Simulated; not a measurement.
# Ga2O3: levels of theory, part 4 of 4

The task, for Ga2O3: compare levels of theory.

DFT LDA, scalar-relativistic, plane waves, PAW, and further levels as typed in the inputs. The steps go on from the part before.

## Step 5: Relaxing cell and atoms: r2SCAN

input.yaml reads:

```yaml
crystal:
  lattice:
    - [6.107, -1.51855, 0.0]
    - [6.107, 1.51855, 0.0]
    - [-1.3859888959, 0.0, 5.630008738]
  atoms:
    - { symbol: Ga, position: [0.0905, 0.0905, 0.7946] }
    - { symbol: Ga, position: [0.9095, 0.9095, 0.2054] }
    - { symbol: Ga, position: [0.65866, 0.65866, 0.31402] }
    - { symbol: Ga, position: [0.34134, 0.34134, 0.68598] }
    - { symbol: O, position: [0.1645, 0.1645, 0.1098] }
    - { symbol: O, position: [0.8355, 0.8355, 0.8902] }
    - { symbol: O, position: [0.1733, 0.1733, 0.5632] }
    - { symbol: O, position: [0.8267, 0.8267, 0.4368] }
    - { symbol: O, position: [0.4959, 0.4959, 0.2566] }
    - { symbol: O, position: [0.5041, 0.5041, 0.7434] }
scf:
  occupations: { method: fixed }
output:
  forces: true
  stress: true
  eigenvalues: true
  write_density: true
  write_potential: true
  elf: true
  volumetric_format: npy
kpoints:
  mp_grid: { grid: [6, 6, 5] }
hamiltonian:
  xc: r2scan
relax:
  f_tol: 0.003
  max_steps: 80
  cell: { stress_tol: 0.03 }
```

Command:

```bash
> dft run input.yaml --threads 4 --pin off --max-ram 16384MiB --backend cpu --events-out ev --progress --plain --runs-dir out
```

What it wrote:

```text
Warning: RAYON_NUM_THREADS=4 ignored (pool sized by the plan → 4); use --threads N
basis.fft_grid_basis auto: the FFT boxes are laid along the combinations [[1, -1, 0], [0, 1, 0], [0, 0, 1]] of the cell's own vectors, 3.037, 6.293 and 5.798 Å long. The dense box has 24×48×45 points. Along the cell's own vectors, as sized, it would have 48×48×45, 2.00 times as many. Of the 4 symmetry operations that the crystal satisfies within crystal.symmetry.tolerance (time reversal apart; of a slab, those that keep its plane) the dense box along the cell's own vectors carries 4, and the one as laid loses 2 of those. basis.fft_grid_basis: typed keeps the cell's own vectors: state it where this run's energies or levels are differenced outside the engine with another run's, or held beside a run that keeps those vectors. Those combinations have planes normal to reciprocal vector 3, as the cell's own vectors have. Each planar average written beside output.write_density, output.write_potential has a row for each plane of the box: 45. The volumetric files lie along those combinations, not along the cell's own vectors: a cube or XSF file states them, and fields.json those of NumPy files.
[... 2 set-up lines as earlier in the session ...]
Pseudopotential: Ga, paw, valence charge 13, recommended cutoff 500 eV (meta_gga), Ga.paw
Pseudopotential: O, paw, valence charge 6, recommended cutoff 500 eV (meta_gga), O.paw
Functional definition: r2SCAN
  parameter k0 = 0.174
  parameter k1 = 0.065
  parameter a1 = 4.9479
  exchange = r2scan_x(k0 = k0, k1 = k1, a1 = a1)
  correlation = r2scan_c
Crystal: 10 atoms, lattice volume = 104.423 Å³
Basis set: ecut = 500 eV, 2661 PW (Γ), FFT grids on a1−a2, a2, a3, exchange–correlation on 96×192×180 points (64 copies of the dense FFT grid, shifted against one another)
Bands: 54, of which v1, the nominal top of the filled ones, is band 44 counted from 1 (43 counted from 0)
[... 2 set-up lines as earlier in the session ...]
k-points: 55 of 180
[... 3 set-up lines as earlier in the session ...]
PAW frozen core: Ga, regenerated for the run's functional (the file was generated under x = pbe(κ = 0.804, μ = 0.2195149727645171), c = pbe(β = 0.06672455060314922))
PAW frozen core: O, regenerated for the run's functional (the file was generated under x = pbe(κ = 0.804, μ = 0.2195149727645171), c = pbe(β = 0.06672455060314922))
PAW one-centre angular grid: Ga, 590 points (default); XC on 160 Gauss nodes
PAW one-centre angular grid: O, 302 points (default); XC on 160 Gauss nodes
[... 2 set-up lines as earlier in the session ...]
Functional: x = r2scan, c = r2scan; τ floored in thin density (d = 2e-4 eV/Å³)
SCF iter   1: F=—  HF=-18577.669731 eV  |F-HF|=—  |Δ(HF+E_count)|=         —  Δρ=1.36e-2  dr2=8.51e-2  dr2_τ=4.04e-1  ethr=1.77e-3  ⟨swp⟩=4.9  Hψ=9482  notcnv=0  defer=437
preconditioner: auto → Resta (q_TF=auto, 2.652 Å⁻¹)  ε∞=4.2  [insulator: Δε(μ)=3.122 eV  Ē_g=19.003 eV  n_scr=34 (ndim 8)  ℏωp=34.1 eV  f_vac=0.015  ε∞_Penn≈4.2]
SCF iter   2: F=—  HF=-18577.838938 eV  |F-HF|=—  |Δ(HF+E_count)|=   1.69e-1  Δρ=6.71e-3  dr2=2.58e-2  dr2_τ=9.94e-4  ethr=9.67e-5  ⟨swp⟩=3.0  Hψ=6089  notcnv=0  defer=440
SCF iter   3: F=—  HF=-18577.838553 eV  |F-HF|=—  |Δ(HF+E_count)|=   3.84e-4  Δρ=3.49e-3  dr2=4.30e-3  dr2_τ=5.04e-4  ethr=2.93e-5  ⟨swp⟩=3.0  Hψ=5136  notcnv=0  defer=440
SCF iter   4: F=—  HF=-18577.838139 eV  |F-HF|=—  |Δ(HF+E_count)|=   4.14e-4  Δρ=5.07e-4  dr2=1.80e-4  dr2_τ=5.69e-5  ethr=4.88e-6  ⟨swp⟩=2.0  Hψ=4957  notcnv=0  defer=440
SCF iter   5: F=—  HF=-18577.838201 eV  |F-HF|=—  |Δ(HF+E_count)|=   6.13e-5  Δρ=1.54e-4  dr2=1.29e-5  dr2_τ=1.82e-6  ethr=2.05e-7  ⟨swp⟩=2.2  Hψ=4340  notcnv=0  defer=261
SCF iter   6: F=—  HF=-18577.838218 eV  |F-HF|=—  |Δ(HF+E_count)|=   1.73e-5  Δρ=5.35e-5  dr2=2.28e-6  dr2_τ=3.17e-7  ethr=1.47e-8  ⟨swp⟩=2.0  Hψ=5179  notcnv=0  defer=218
SCF iter   7: F=—  HF=-18577.838217 eV  |F-HF|=—  |Δ(HF+E_count)|=   6.73e-7  Δρ=1.30e-5  dr2=1.57e-7  dr2_τ=1.09e-8  ethr=2.59e-9  ⟨swp⟩=2.0  Hψ=5133  notcnv=0  defer=219
SCF iter   8: F=-18577.838217 eV  HF=-18577.838217 eV  |F-HF|=1.61e-8  |Δ(HF+E_count)|=   1.16e-7  Δρ=4.97e-6  dr2=2.56e-8  dr2_τ=1.62e-9  ethr=1.14e-10  ⟨swp⟩=15.0  Hψ=23363  notcnv=0
SCF 1 converged in 8 iterations: F = -18577.838217 eV  dr2 = 2.56e-8
relax step   1: F+E_penalty+E_count = -18577.83821725 eV  Δ(F+E_penalty+E_count) = +0.000e0 eV  max|allowed force component| = 1.100e-1 eV/Å  Δτ_max = 0.0000 Å  P = +1.257 GPa  Ω = 104.423 Å³  (8 SCF iters, dr2 threshold 1.00e-7 eV, accepted)
Crystal: 10 atoms, lattice volume = 104.830 Å³
Basis set: ecut = 500 eV, 2667 PW (Γ), FFT grids on a1−a2, a2, a3, exchange–correlation on 96×192×180 points (64 copies of the dense FFT grid, shifted against one another)
[... 2 set-up lines as earlier in the session ...]
iter 1 solved again at ethr=6.05e-7 eV; its pass at ethr=3.10e-3 eV (dr2=5.32e-4 eV) is discarded
SCF iter   1: F=—  HF=-18577.839804 eV  |F-HF|=—  |Δ(HF+E_count)|=         —  Δρ=1.06e-3  dr2=5.54e-4  dr2_τ=5.60e-3  ethr=6.05e-7  ⟨swp⟩=2.0  Hψ=10670  notcnv=0  defer=440
preconditioner: auto → Resta (q_TF=auto, 2.650 Å⁻¹)  ε∞=4.3  [insulator: Δε(μ)=3.080 eV  Ē_g=18.860 eV  n_scr=34 (ndim 8)  ℏωp=34.0 eV  f_vac=0.017  ε∞_Penn≈4.3]
SCF iter   2: F=—  HF=-18577.840833 eV  |F-HF|=—  |Δ(HF+E_count)|=   1.03e-3  Δρ=5.42e-4  dr2=1.53e-4  dr2_τ=8.61e-6  ethr=6.05e-7  ⟨swp⟩=2.0  Hψ=5279  notcnv=0  defer=440
SCF iter   3: F=—  HF=-18577.840829 eV  |F-HF|=—  |Δ(HF+E_count)|=   3.59e-6  Δρ=2.01e-4  dr2=3.00e-5  dr2_τ=4.83e-6  ethr=1.74e-7  ⟨swp⟩=2.1  Hψ=5014  notcnv=0  defer=440
SCF iter   4: F=—  HF=-18577.840824 eV  |F-HF|=—  |Δ(HF+E_count)|=   5.07e-6  Δρ=5.67e-5  dr2=3.23e-6  dr2_τ=2.68e-7  ethr=3.41e-8  ⟨swp⟩=2.0  Hψ=4837  notcnv=0  defer=440
SCF iter   5: F=-18577.840825 eV  HF=-18577.840825 eV  |F-HF|=1.00e-7  |Δ(HF+E_count)|=   7.15e-7  Δρ=1.82e-5  dr2=3.31e-7  dr2_τ=1.98e-8  ethr=1.14e-9  ⟨swp⟩=13.8  Hψ=27696  notcnv=0
SCF 2 converged in 5 iterations: F = -18577.840825 eV  dr2 = 3.31e-7
relax step   2: F+E_penalty+E_count = -18577.84082486 eV  Δ(F+E_penalty+E_count) = -2.608e-3 eV  max|allowed force component| = 4.316e-2 eV/Å  Δτ_max = 0.0061 Å  P = +0.469 GPa  Ω = 104.830 Å³  energy of the carried Pulay correction = -3.373e-4 eV  (5 SCF iters, dr2 threshold 1.00e-6 eV, accepted)
Crystal: 10 atoms, lattice volume = 105.059 Å³
iter 1 solved again at ethr=1.77e-7 eV; its pass at ethr=3.10e-3 eV (dr2=1.55e-4 eV) is discarded
SCF iter   1: F=—  HF=-18577.841010 eV  |F-HF|=—  |Δ(HF+E_count)|=         —  Δρ=4.93e-4  dr2=1.55e-4  dr2_τ=8.95e-4  ethr=1.77e-7  ⟨swp⟩=2.0  Hψ=10682  notcnv=0  defer=404
preconditioner: auto → Resta (q_TF=auto, 2.649 Å⁻¹)  ε∞=4.3  [insulator: Δε(μ)=3.050 eV  Ē_g=18.844 eV  n_scr=34 (ndim 8)  ℏωp=34.0 eV  f_vac=0.017  ε∞_Penn≈4.3]
SCF iter   2: F=—  HF=-18577.841236 eV  |F-HF|=—  |Δ(HF+E_count)|=   2.26e-4  Δρ=2.31e-4  dr2=3.79e-5  dr2_τ=1.86e-6  ethr=1.76e-7  ⟨swp⟩=2.0  Hψ=5279  notcnv=0  defer=440
SCF iter   3: F=—  HF=-18577.841234 eV  |F-HF|=—  |Δ(HF+E_count)|=   1.71e-6  Δρ=9.23e-5  dr2=6.33e-6  dr2_τ=6.99e-7  ethr=4.31e-8  ⟨swp⟩=2.5  Hψ=5060  notcnv=0  defer=440
SCF iter   4: F=—  HF=-18577.841233 eV  |F-HF|=—  |Δ(HF+E_count)|=   9.21e-7  Δρ=3.31e-5  dr2=1.07e-6  dr2_τ=9.21e-8  ethr=7.20e-9  ⟨swp⟩=2.0  Hψ=4792  notcnv=0  defer=440
SCF iter   5: F=-18577.841234 eV  HF=-18577.841234 eV  |F-HF|=1.99e-9  |Δ(HF+E_count)|=   2.26e-7  Δρ=9.17e-6  dr2=8.08e-8  dr2_τ=3.56e-9  ethr=1.14e-9  ⟨swp⟩=12.6  Hψ=23373  notcnv=0
SCF 3 converged in 5 iterations: F = -18577.841234 eV  dr2 = 8.08e-8
relax step   3: F+E_penalty+E_count = -18577.84123368 eV  Δ(F+E_penalty+E_count) = -4.088e-4 eV  max|allowed force component| = 1.999e-2 eV/Å  Δτ_max = 0.0019 Å  P = -0.005 GPa  Ω = 105.059 Å³  energy of the carried Pulay correction = -5.264e-4 eV  (5 SCF iters, dr2 threshold 1.00e-6 eV, accepted)
[... 9 lines left out ...]
relax step   4: F+E_penalty+E_count = -18577.84127317 eV  Δ(F+E_penalty+E_count) = -3.949e-5 eV  max|allowed force component| = 8.253e-3 eV/Å  Δτ_max = 0.0006 Å  P = -0.027 GPa  Ω = 105.063 Å³  energy of the carried Pulay correction = -5.300e-4 eV  (5 SCF iters, dr2 threshold 2.50e-8 eV, accepted)
[... 11 lines left out ...]
relax step   5: F+E_penalty+E_count = -18577.84130605 eV  Δ(F+E_penalty+E_count) = -3.288e-5 eV  max|allowed force component| = 9.626e-3 eV/Å  Δτ_max = 0.0023 Å  P = +0.005 GPa  Ω = 105.038 Å³  energy of the carried Pulay correction = -5.088e-4 eV  (7 SCF iters, dr2 threshold 4.26e-9 eV, accepted)
[... 10 lines left out ...]
relax step   6: F+E_penalty+E_count = -18577.84131042 eV  Δ(F+E_penalty+E_count) = -4.370e-6 eV  max|allowed force component| = 6.190e-4 eV/Å  Δτ_max = 0.0009 Å  P = +0.001 GPa  Ω = 105.043 Å³  energy of the carried Pulay correction = -5.134e-4 eV  (6 SCF iters, dr2 threshold 5.79e-9 eV, accepted)
Initial wavefunctions: pseudopotential atomic-orbital guess (no wavefunctions were taken with the density)
iter 1 solved again at ethr=1.86e-8 eV; its pass at ethr=3.10e-3 eV (dr2=1.63e-5 eV) is discarded
SCF iter   1: F=—  HF=-18577.841728 eV  |F-HF|=—  |Δ(HF+E_count)|=         —  Δρ=1.23e-4  dr2=3.35e-7  dr2_τ=1.22e-7  ethr=1.86e-8  ⟨swp⟩=3.8  Hψ=17506  notcnv=0  defer=439
preconditioner: auto → Resta (q_TF=auto, 2.649 Å⁻¹)  ε∞=4.3  [insulator: Δε(μ)=3.052 eV  Ē_g=18.852 eV  n_scr=34 (ndim 8)  ℏωp=34.0 eV  f_vac=0.016  ε∞_Penn≈4.3]
SCF iter   2: F=—  HF=-18577.841782 eV  |F-HF|=—  |Δ(HF+E_count)|=   5.37e-5  Δρ=6.24e-5  dr2=1.02e-7  dr2_τ=1.68e-6  ethr=3.80e-10  ⟨swp⟩=2.0  Hψ=5140  notcnv=0  defer=359
SCF iter   3: F=—  HF=-18577.841793 eV  |F-HF|=—  |Δ(HF+E_count)|=   1.12e-5  Δρ=4.68e-6  dr2=9.66e-10  dr2_τ=9.19e-9  ethr=1.16e-10  ⟨swp⟩=2.0  Hψ=5169  notcnv=0  defer=361
SCF iter   4: F=—  HF=-18577.841793 eV  |F-HF|=—  |Δ(HF+E_count)|=   5.92e-8  Δρ=9.91e-7  dr2=2.76e-10  dr2_τ=2.68e-10  ethr=1.10e-12  ⟨swp⟩=2.0  Hψ=5170  notcnv=0  defer=361
SCF iter   5: F=-18577.841793 eV  HF=-18577.841793 eV  |F-HF|=8.73e-11  |Δ(HF+E_count)|=   1.22e-9  Δρ=2.60e-7  dr2=2.74e-11  dr2_τ=1.81e-11  ethr=1.00e-12  ⟨swp⟩=11.0  Hψ=19551  notcnv=0
SCF 7 converged in 5 iterations: F = -18577.841793 eV  dr2 = 2.74e-11
relax step   7: F+E_penalty+E_count = -18577.84179324 eV  Δ(F+E_penalty+E_count) = -4.828e-4 eV  max|allowed force component| = 6.297e-4 eV/Å  Δτ_max = 0.0000 Å  P = -0.000 GPa  Ω = 105.043 Å³  stress off target by 4.90e-3 GPa  SCF on the basis re-selected at this cell (its energy is not comparable with the rows above)  (5 SCF iters)
basis re-selected at this cell: Δ(F+E_penalty+E_count) = -4.828e-4 eV, ΔP = -0.001 GPa vs the last step (what re-selecting the basis moved, of the pressure what is left beyond the Pulay correction that the steps carried, after the strain that the cell walked since its last selection, with what the two solves' SCF thresholds leave and, on support functions, any second-order correction that the steps lacked; it is no measure of the basis error at this ecutwfc). This SCF's stress stands 4.90e-3 GPa from its target on what of the cell is left free (relax.cell.stress_tol is 3.00e-2 GPa) and its largest allowed force component is 6.30e-4 eV/Å (relax.f_tol is 3.00e-3 eV/Å): within both
SCF converged after 5 iterations
Free energy (F): -18577.841793 eV
Harris-Foulkes:  -18577.841793 eV  (|F-HF|=8.73e-11)
Internal energy: -18577.841793 eV  (E = F + TS)
E sigma→0 (E₀):  -18577.841793 eV
Fermi energy:    7.667685 eV
--- Per-component energies (eV) ---
  E_band       = -158.531229
  E_kinetic    = 1524.534586
  E_local      = -9129.124959  (includes V_loc(G=0)·N_el)
  E_nonlocal   = 2029.602549
  E_hartree    = 4110.080142
  E_xc         = -683.886961
  E_vxc        = -863.115715  (∫ρ·V_xc dr)
  E_paw        = -9017.164639  (= ΣΔE_a)
  E_vpaw       = -1992.312057  (= ΣTr[D̂ρ^β])
  E_aug_tail   = 0.005971  (compensation charges beyond the density's cutoff)
  E_vtau       = 51.718537  (kinetic-family band-sum trace: ∫τ·v_τ [+ j·A + Jᵃ·Aᵃ] dr)
  E_ewald      = -7409.084557
  E_core_change = -2.803925  (= ΣΔE_core)
  E_smearing   = -0.000000  (= −TS)
  E_closure    = 0.000000  (closes the sum)
  Σ components = -18577.841793   (vs F -18577.841793, Δ=0.00e0)
--- Forces (eV/Å), atoms counted from 1 ---
  atom   1  Ga    -0.00062972     0.00000000    -0.00011961
  atom   2  Ga     0.00062972    -0.00000000     0.00011961
  atom   3  Ga    -0.00028447     0.00000000     0.00004585
  atom   4  Ga     0.00028447    -0.00000000    -0.00004585
  atom   5  O      0.00031272    -0.00000000    -0.00000698
  atom   6  O     -0.00031272     0.00000000     0.00000698
  atom   7  O      0.00022548     0.00000000    -0.00021137
  atom   8  O     -0.00022548    -0.00000000     0.00021137
  atom   9  O      0.00029114     0.00000000    -0.00001919
  atom  10  O     -0.00029114    -0.00000000     0.00001919
  max |Σ_I F_I| component: 1.63e-19 eV/Å
--- Stress (GPa, compression-positive) ---
       -0.004352       0.000000      -0.001785
        0.000000       0.002478      -0.000000
       -0.001779      -0.000000       0.000846
  P = ⅓ Tr σ = -0.0003 GPa (-0.003 kbar)
--- Band table (eV; the first three rows and the last of 55) ---
  k-point 0: bands = ["-12.1255", "-10.9871", "-10.9721", "-10.8467", "-10.4010", "-10.3807", "-5.5383", "-5.4838", "-5.4788", "-5.4193", "-5.3371", "-5.3198", "-5.3157", "-5.2874", "-5.2386", "-5.1095", "-5.0793", "-5.0771", "-5.0731", "-5.0713", "-5.0468", "-5.0385", "-4.9928", "-4.8997", "-4.7707", "-4.7233", "0.7114", "1.7906", "2.9498", "3.4990", "4.1559", "5.0512", "5.1254", "5.4866", "5.7115", "5.8424", "6.0666", "6.0943", "6.7725", "7.0185", "7.0212", "7.2105", "7.4148", "7.6677", "10.7199", "14.0992", "15.1434", "15.2392", "16.2658", "17.2370", "17.9337", "17.9921", "19.7889", "21.0322"]
  k-point 1: bands = ["-12.0571", "-11.1258", "-10.9717", "-10.7882", "-10.4503", "-10.3424", "-5.5263", "-5.4859", "-5.4801", "-5.4173", "-5.3814", "-5.3272", "-5.3070", "-5.3029", "-5.2368", "-5.1121", "-5.1032", "-5.0923", "-5.0892", "-5.0589", "-5.0448", "-5.0206", "-4.9911", "-4.8770", "-4.8476", "-4.5875", "0.8887", "1.9747", "2.7430", "3.5455", "4.2385", "5.0396", "5.2937", "5.4016", "5.6623", "5.7451", "5.9174", "6.1073", "6.5777", "6.9730", "7.0354", "7.1192", "7.2966", "7.4463", "11.3464", "14.2611", "15.0120", "15.3199", "16.0882", "17.2061", "17.7058", "18.3233", "20.1486", "21.1007"]
  k-point 2: bands = ["-11.9002", "-11.3520", "-10.9818", "-10.7181", "-10.4807", "-10.3385", "-5.4979", "-5.4880", "-5.4829", "-5.4536", "-5.4047", "-5.3645", "-5.3097", "-5.2785", "-5.2422", "-5.1199", "-5.1139", "-5.1118", "-5.1003", "-5.0764", "-5.0426", "-4.9892", "-4.9875", "-4.8992", "-4.8400", "-4.4697", "1.3796", "2.0363", "2.5754", "3.4655", "4.4889", "5.0244", "5.1296", "5.4864", "5.6386", "5.6874", "5.8081", "6.1479", "6.2625", "6.3760", "7.0548", "7.0702", "7.2059", "7.3966", "12.5499", "13.7444", "15.1049", "15.5960", "16.1547", "16.4539", "18.2924", "18.4722", "20.3698", "20.4468"]
  k-point 54: bands = ["-11.7392", "-11.3621", "-11.1380", "-10.7671", "-10.5394", "-10.2674", "-5.5275", "-5.4948", "-5.4907", "-5.4771", "-5.4252", "-5.3997", "-5.3042", "-5.2835", "-5.2733", "-5.2243", "-5.1126", "-5.1124", "-5.1120", "-5.1031", "-5.0398", "-5.0196", "-4.9869", "-4.9464", "-4.5273", "-4.2868", "1.7513", "2.1156", "2.7613", "3.2054", "4.0763", "4.5165", "4.8753", "4.9204", "5.4129", "5.5465", "5.9064", "6.4629", "6.7961", "6.9944", "7.0386", "7.0944", "7.1099", "7.6654", "13.3417", "13.8621", "14.5018", "15.0259", "15.3582", "16.3091", "18.2200", "18.7050", "20.2157", "20.9216"]
--- Relaxed structure (6 steps of the walk, 6 accepted, 1 SCFs on fresh bases) ---
  F+E_penalty+E_count = -18577.84179324 eV   max|allowed force component| = 6.297e-4 eV/Å   (the final SCF, on the basis selected at the relaxed cell)
  cell:  # Å, volume = 105.0431 Å³
    - [6.127676845136587, -1.5195726904065805, 0.0024916497598850462]
    - [6.127676845136587, 1.5195726904065805, 0.0024916497598850445]
    - [-1.3883844858527368, -3.317579603877136e-18, 5.639969438178529]
  atoms:
    - { symbol: Ga, position: [0.09052135681888814, 0.09052135681888814, 0.7947919760035647] }
    - { symbol: Ga, position: [0.9094786431811117, 0.9094786431811117, 0.20520802399643523] }
    - { symbol: Ga, position: [0.6587277674717145, 0.6587277674717145, 0.31447599376166463] }
    - { symbol: Ga, position: [0.34127223252828576, 0.34127223252828576, 0.6855240062383354] }
    - { symbol: O, position: [0.16421405538142894, 0.16421405538142894, 0.10916288018992819] }
    - { symbol: O, position: [0.8357859446185714, 0.8357859446185714, 0.8908371198100719] }
    - { symbol: O, position: [0.17334075461169673, 0.17334075461169673, 0.5635236556426662] }
    - { symbol: O, position: [0.8266592453883033, 0.8266592453883033, 0.4364763443573339] }
    - { symbol: O, position: [0.49628310421699257, 0.49628310421699257, 0.2562346681620501] }
    - { symbol: O, position: [0.5037168957830075, 0.5037168957830075, 0.7437653318379498] }
```

It took 93 s on 4 threads of Intel Xeon Platinum 8375C at 2.90GHz (Ice Lake), shared host; peak memory 0.91 GiB.

The steps of the relaxation:

```
step  energy from step 1 (eV/cell)  largest force component (eV/Å)  pressure (GPa)  volume (Å³)
   1                        0.0000                          0.1100            1.26       104.42
   2                       -0.0026                          0.0432            0.47       104.83
   3                       -0.0030                          0.0200            0.00       105.06
   4                       -0.0031                          0.0083           -0.03       105.06
   5                       -0.0031                          0.0096            0.00       105.04
   6                       -0.0031                          0.0006            0.00       105.04
   7                       -0.0036                          0.0006            0.00       105.04
```

Step 1 is the start. Step 7 repeats the geometry before it on a plane-wave basis chosen anew for that cell, so its energy need not be comparable with the rows above.

Lengths and angles in the start's conventional setting:

|  | before | after | change |
| --- | --- | --- | --- |
| a (Å) | 12.214 | 12.255 | +0.3 % |
| b (Å) | 3.037 | 3.039 | +0.1 % |
| c (Å) | 5.798 | 5.808 | +0.2 % |
| β (°) | 103.83 | 103.81 | 0.0 % |
| volume (Å³/atom) | 10.44 | 10.50 | +0.6 % |
| shortest distance (Å) | 1.832 | 1.834 | +0.1 % |
| space group (0.01 Å) | C2/m | C2/m | same |

Forces and stress were held to the start's 4 operations: a distortion of lower symmetry was not tested.

Axes a, b and c in the maps are those of this run's conventional cell (a, b, c = 12.255, 3.039, 5.808 Å).

Density in a lattice plane of the grid's cell (edges 12.26 and 5.81 Å, at 0.500 of the third edge), which holds Ga and O.

Values in e/Å³, 6 rows by 12 columns:
```
 2.76  0.39  0.04  0.26  5.14  0.22  0.13 23.49  0.40  0.06  0.42  0.24
 4.13  0.18  0.06  0.07  0.19  0.06  0.14  0.82  1.83  0.52 40.36  0.58
 0.09  0.07  0.19  0.26  4.88  0.25  0.03  0.25  4.88  0.26  0.19  0.07
 4.13  0.58 40.36  0.52  1.83  0.82  0.14  0.06  0.19  0.07  0.06  0.18
 2.76  0.24  0.42  0.06  0.40 23.49  0.13  0.22  5.14  0.26  0.04  0.39
 0.07  0.06  0.04  0.07  1.66  0.39  0.04  0.39  1.66  0.07  0.04  0.06
```
Columns run along the first of these edges and rows up along the second, over one cell in 12 and 6 even steps from the bottom left corner. Atoms in the plane (fractional): Ga at (0.59, 0.79), Ga at (0.41, 0.21), Ga at (0.16, 0.31), Ga at (0.84, 0.69), O at (0.66, 0.11), O at (0.34, 0.89), O at (0.67, 0.56), O at (0.33, 0.44), O at (1.00, 0.26), O at (0.00, 0.74).

ELF in the same plane.

Values, 6 rows by 12 columns:
```
0.85 0.51 0.02 0.67 0.64 0.39 0.09 0.01 0.15 0.04 0.16 0.14
0.82 0.30 0.02 0.03 0.07 0.03 0.09 0.17 0.81 0.41 0.05 0.27
0.03 0.04 0.10 0.28 0.71 0.43 0.02 0.43 0.71 0.28 0.10 0.04
0.82 0.27 0.05 0.41 0.81 0.17 0.09 0.03 0.07 0.03 0.02 0.30
0.85 0.14 0.16 0.04 0.15 0.01 0.09 0.39 0.64 0.67 0.02 0.51
0.03 0.03 0.02 0.13 0.82 0.46 0.02 0.46 0.82 0.13 0.02 0.03
```
Columns run along the first of these edges and rows up along the second, over one cell in 12 and 6 even steps from the bottom left corner. Atoms in the plane (fractional): Ga at (0.59, 0.79), Ga at (0.41, 0.21), Ga at (0.16, 0.31), Ga at (0.84, 0.69), O at (0.66, 0.11), O at (0.34, 0.89), O at (0.67, 0.56), O at (0.33, 0.44), O at (1.00, 0.26), O at (0.00, 0.74).

Both are smooth fields of the valence electrons: close to the nuclei they are not physical.

The highest ELF values outside the cores: 0.87 beside O, off the lines to its neighbours, 0.7 Å from O; 0.84 on the O–Ga line, 0.7 Å from O; 0.84 in the shell around O, 0.6 Å from O.

## Step 6: The runs side by side

What follows sums up all 4 parts.

| step | level | volume (Å³/atom) | pressure (GPa) | energy (eV) | gap on the mesh (eV) | time |
| --- | --- | --- | --- | --- | --- | --- |
| 2 | LDA | 10.22 | 0.0 | -18163.903 | 2.52 | 37 s |
| 3 | PBE | 10.96 | 0.0 | -18540.118 | 2.03 | 38 s |
| 4 | PBEsol | 10.56 | 0.0 | -18341.827 | 2.24 | 36 s |
| 5 | r2SCAN | 10.50 | 0.0 | -18577.842 | 3.05 | 93 s |

Totals of different systems or levels have different zeros; only balanced differences at one level mean anything.

| quantity | value |
| --- | --- |
| relaxed cell, step 2 (conventional) | a = 12.134 Å, b = 3.016 Å, c = 5.751 Å, α = 90.00°, β = 103.75°, γ = 90.00° |

The gap on the mesh runs from 2.03 eV with PBE to 3.05 eV with r2SCAN.

These are semilocal Kohn-Sham gaps, which aren't the measured quantity. Such gaps usually fall short of the measured ones.
